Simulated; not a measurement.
# Ge3Sb2Te6: a Sb vacancy

What does a Sb vacancy do to the electrons of Ge3Sb2Te6? The defect is relaxed in a supercell and its densities are compared with the perfect crystal's.

Computed with an electronic-structure code (DFT PBE, scalar-relativistic, plane waves, PAW, unless a step's input says otherwise).

### Step 1. Starting point

It takes space group C2/m (No. 12, monoclinic). The conventional cell has a = 13.560 Å, b = 6.096 Å, c = 8.572 Å, α = 90.00°, β = 107.95°, γ = 90.00°. Around Ge (site symmetry m) lie 6 Te at 2.92 to 3.09 Å. Ge (site symmetry 2/m) is surrounded by 6 Te at 2.97 to 3.05 Å. Around Sb (site symmetry m) lie 6 Te at 3.01 to 3.09 Å. Te (site symmetry m) is surrounded by 4 Ge at 2.96 to 3.05 Å and 1 Sb at 3.09 Å. Around Te (site symmetry 2/m) lie 4 Ge at 3.05 to 3.09 Å and 2 Sb at 3.07 Å. Te (site symmetry m) has 2 Ge at 2.92 to 2.99 Å and 3 Sb at 3.05 to 3.09 Å as nearest neighbours. Te (site symmetry 2/m) is surrounded by 2 Sb at 3.01 Å and 2 Ge at 3.07 Å.

Coordinates:

```
CELL_PARAMETERS angstrom
-2.64222 6.09615 8.15466
-2.64222 -6.09615 8.15466
10.91821 0.00000 8.15466
ATOMIC_POSITIONS crystal
Ge 0.33019 0.83019 0.17136
Ge 0.83019 0.33019 0.17136
Ge 0.33019 0.33019 0.67136
Ge 0.83019 0.83019 0.67136
Ge 0.25000 0.25000 0.00000
Ge 0.75000 0.75000 0.00000
Ge 0.25000 0.75000 0.50000
Ge 0.75000 0.25000 0.50000
Ge 0.16981 0.16981 0.32864
Ge 0.66981 0.66981 0.32864
Ge 0.16981 0.66981 0.82864
Ge 0.66981 0.16981 0.82864
Sb 0.91506 0.91506 0.33291
Sb 0.41506 0.41506 0.33291
Sb 0.91506 0.41506 0.83291
Sb 0.41506 0.91506 0.83291
Sb 0.58494 0.08494 0.16709
Sb 0.08494 0.58494 0.16709
Sb 0.58494 0.58494 0.66709
Sb 0.08494 0.08494 0.66709
Te 0.08821 0.08821 0.16760
Te 0.58821 0.58821 0.16760
Te 0.08821 0.58821 0.66760
Te 0.58821 0.08821 0.66760
Te 0.50000 0.00000 0.00000
Te 0.00000 0.50000 0.00000
Te 0.50000 0.50000 0.50000
Te 0.00000 0.00000 0.50000
Te 0.32949 0.32949 0.16530
Te 0.82949 0.82949 0.16530
Te 0.32949 0.82949 0.66530
Te 0.82949 0.32949 0.66530
Te 0.75000 0.25000 0.00000
Te 0.25000 0.75000 0.00000
Te 0.75000 0.75000 0.50000
Te 0.25000 0.25000 0.50000
Te 0.41179 0.91179 0.33240
Te 0.91179 0.41179 0.33240
Te 0.41179 0.41179 0.83240
Te 0.91179 0.91179 0.83240
Te 0.17051 0.67051 0.33470
Te 0.67051 0.17051 0.33470
Te 0.17051 0.17051 0.83470
Te 0.67051 0.67051 0.83470
```

The runs take a perfect supercell of 44 atoms; the defect goes to fractional position (0.915, 0.915, 0.333).

### Step 2. The perfect supercell

Input file input.yaml:

```yaml
crystal:
  lattice:
    - [-2.642225, 6.09615, 8.154663]
    - [-2.642225, -6.09615, 8.154663]
    - [10.918211, 0.0, 8.154663]
  atoms:
    - { symbol: Ge, position: [0.330194, 0.830194, 0.171357] }
    - { symbol: Ge, position: [0.830194, 0.330194, 0.171357] }
    - { symbol: Ge, position: [0.330194, 0.330194, 0.671357] }
    - { symbol: Ge, position: [0.830194, 0.830194, 0.671357] }
    - { symbol: Ge, position: [0.25, 0.25, 0.0] }
    - { symbol: Ge, position: [0.75, 0.75, 0.0] }
    - { symbol: Ge, position: [0.25, 0.75, 0.5] }
    - { symbol: Ge, position: [0.75, 0.25, 0.5] }
    - { symbol: Ge, position: [0.169806, 0.169806, 0.328643] }
    - { symbol: Ge, position: [0.669806, 0.669806, 0.328643] }
    - { symbol: Ge, position: [0.169806, 0.669806, 0.828643] }
    - { symbol: Ge, position: [0.669806, 0.169806, 0.828643] }
    - { symbol: Sb, position: [0.915061, 0.915061, 0.332908] }
    - { symbol: Sb, position: [0.415061, 0.415061, 0.332908] }
    - { symbol: Sb, position: [0.915061, 0.415061, 0.832908] }
    - { symbol: Sb, position: [0.415061, 0.915061, 0.832908] }
    - { symbol: Sb, position: [0.584939, 0.084939, 0.167092] }
    - { symbol: Sb, position: [0.084939, 0.584939, 0.167092] }
    - { symbol: Sb, position: [0.584939, 0.584939, 0.667092] }
    - { symbol: Sb, position: [0.084939, 0.084939, 0.667092] }
    - { symbol: Te, position: [0.088212, 0.088212, 0.167599] }
    - { symbol: Te, position: [0.588212, 0.588212, 0.167599] }
    - { symbol: Te, position: [0.088212, 0.588212, 0.667599] }
    - { symbol: Te, position: [0.588212, 0.088212, 0.667599] }
    - { symbol: Te, position: [0.5, 0.0, 0.0] }
    - { symbol: Te, position: [0.0, 0.5, 0.0] }
    - { symbol: Te, position: [0.5, 0.5, 0.5] }
    - { symbol: Te, position: [0.0, 0.0, 0.5] }
    - { symbol: Te, position: [0.329489, 0.329489, 0.165301] }
    - { symbol: Te, position: [0.829489, 0.829489, 0.165301] }
    - { symbol: Te, position: [0.329489, 0.829489, 0.665301] }
    - { symbol: Te, position: [0.829489, 0.329489, 0.665301] }
    - { symbol: Te, position: [0.75, 0.25, 0.0] }
    - { symbol: Te, position: [0.25, 0.75, 0.0] }
    - { symbol: Te, position: [0.75, 0.75, 0.5] }
    - { symbol: Te, position: [0.25, 0.25, 0.5] }
    - { symbol: Te, position: [0.411788, 0.911788, 0.332401] }
    - { symbol: Te, position: [0.911788, 0.411788, 0.332401] }
    - { symbol: Te, position: [0.411788, 0.411788, 0.832401] }
    - { symbol: Te, position: [0.911788, 0.911788, 0.832401] }
    - { symbol: Te, position: [0.170511, 0.67051, 0.334699] }
    - { symbol: Te, position: [0.67051, 0.170511, 0.334699] }
    - { symbol: Te, position: [0.17051, 0.17051, 0.834699] }
    - { symbol: Te, position: [0.670511, 0.670511, 0.834699] }
basis:
  ecutwfc: 420
  fft_grid_basis: typed
kpoints:
  mp_grid: { grid: [1, 1, 1] }
hamiltonian:
  xc: pbe
  pseudopotentials: { kind: paw }
scf:
  occupations: { method: gaussian, width: 0.05 }
output:
  forces: true
  stress: false
  eigenvalues: true
  bader: false
  write_density: true
  volumetric_format: npy
```

On the command line:

```console
dft run input.yaml --threads 8 --pin off --max-ram 16384MiB --backend cpu --events-out ev --progress --plain --runs-dir out
```

The log of the run (excerpt; [...] marks lines left out):

```text
Warning: the atoms were moved onto the symmetric positions of the space group found under crystal.symmetry.tolerance 1.0e-5 (fractional; no operation is sought that the atoms, as they stand in a round, miss by more than twice it, and no atom is moved by as much as it), and the run uses [...]
Warning: RAYON_NUM_THREADS=8 ignored (pool sized by the plan → 8); use --threads N
[...]
Pseudopotentials: kind: paw
Pseudopotential: Ge, paw, valence charge 14, recommended cutoff 420 eV (normal), Ge.paw
Pseudopotential: Sb, paw, valence charge 15, recommended cutoff 420 eV (normal), Sb.paw
Pseudopotential: Te, paw, valence charge 16, recommended cutoff 420 eV (normal), Te.paw
Functional definition: PBE
[...]
Crystal: 44 atoms, lattice volume = 1348.234 Å³
[...]
SCF iter   9: F=-270933.634530 eV  HF=-270933.634530 eV  |F-HF|=8.27e-9  |Δ(HF+E_count)|=   1.10e-7  Δρ=1.13e-6  dr2=1.94e-8  ethr=1.49e-11  ⟨swp⟩=13.0  Hψ=2019  notcnv=0
[...]
SCF converged after 9 iterations
Free energy (F): -270933.634530 eV
[...]
E sigma→0 (E₀):  -270933.634530 eV
Entropy (-TS):   -0.000000 eV (-0.000 meV/atom)
Fermi energy:    8.652954 eV
[...]
--- Forces (eV/Å), atoms counted from 1 ---
  atom   1  Ge     0.24899644    -0.00000000     0.01040826
  atom   2  Ge     0.24899644    -0.00000000     0.01040826
  atom   3  Ge     0.24899644    -0.00000000     0.01040826
  atom   4  Ge     0.24899644    -0.00000000     0.01040826
  atom   5  Ge     0.00000000     0.00000000    -0.00000000
  atom   6  Ge    -0.00000000     0.00000000    -0.00000000
  atom   7  Ge     0.00000000     0.00000000    -0.00000000
  atom   8  Ge    -0.00000000     0.00000000    -0.00000000
[...]
--- Band table (eV) ---
[...]
```

It took 18 s on 8 threads of Arm Neoverse N1, shared host; peak memory 1.9 GiB.

(Continued in part 2 of 4.)
